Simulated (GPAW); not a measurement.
AgAu3:

```
CELL_PARAMETERS angstrom
4.12163 0.00000 0.00000
0.00000 4.12163 0.00000
0.00000 0.00000 4.12163
ATOMIC_POSITIONS crystal
Au 0.00000 0.00000 0.50000
Au 0.00000 0.50000 0.00000
Au 0.50000 0.00000 0.00000
Ag 0.50000 0.50000 0.50000
```

The cell comes from a database or a generator and needn't be the stable form of this composition.

- Program: GPAW 26.7.0
- Task: relaxation of cell and atoms
- Functional: PBEsol
- Dispersion: D4
- Potentials or basis: PAW data sets generated in the run's folder for this functional
- Cutoff: 600 eV
- Basis: pw
- k mesh: 7 × 7 × 7
- Occupations: fermi-dirac, width 0.05 eV
- Spin: no spin polarisation

At the start: pressure -6.9 GPa; volume 17.50 Å³/atom.

**Question.** How do energy, volume and symmetry change on relaxing?

**Answer.** Over 4 steps the energy falls by 18.1 meV/atom and the volume is 16.72 Å³/atom (-4.5 %); space group Pm-3m (No. 221, to 0.05 Å).

The path:
```
step  energy change (eV)  largest force (eV/Å)  pressure (GPa)  volume (Å³)
   1              0.0000                0.0000           -6.93        70.02
   2             -0.0225                0.0000           -5.87        69.45
   3             -0.0719                0.0000            0.75        66.56
   4             -0.0725                0.0000           -0.06        66.87
```

Final structure:
```
Au Ag
1.0
     4.05887    0.00000    0.00000
     0.00000    4.05887    0.00000
     0.00000    0.00000    4.05887
Au Ag
3 1
Direct
  0.00000 0.00000 0.50000
  0.00000 0.50000 0.00000
  0.50000 0.00000 0.00000
  0.50000 0.50000 0.50000
```

Caveat: with this Au data set, volumes or pressures lay over 1.5 % or 2 GPa off other programs in two to four cells of ten; the real-space grid changes only in steps as the cell moves; pairwise dispersion overbinds metals, which lowers pressure and volume.

Timing: the PBEsol+D4 cell relaxation behind this (4 atoms in its input) took 2.8 min on one thread of Arm Neoverse V1. The host was shared with other jobs.
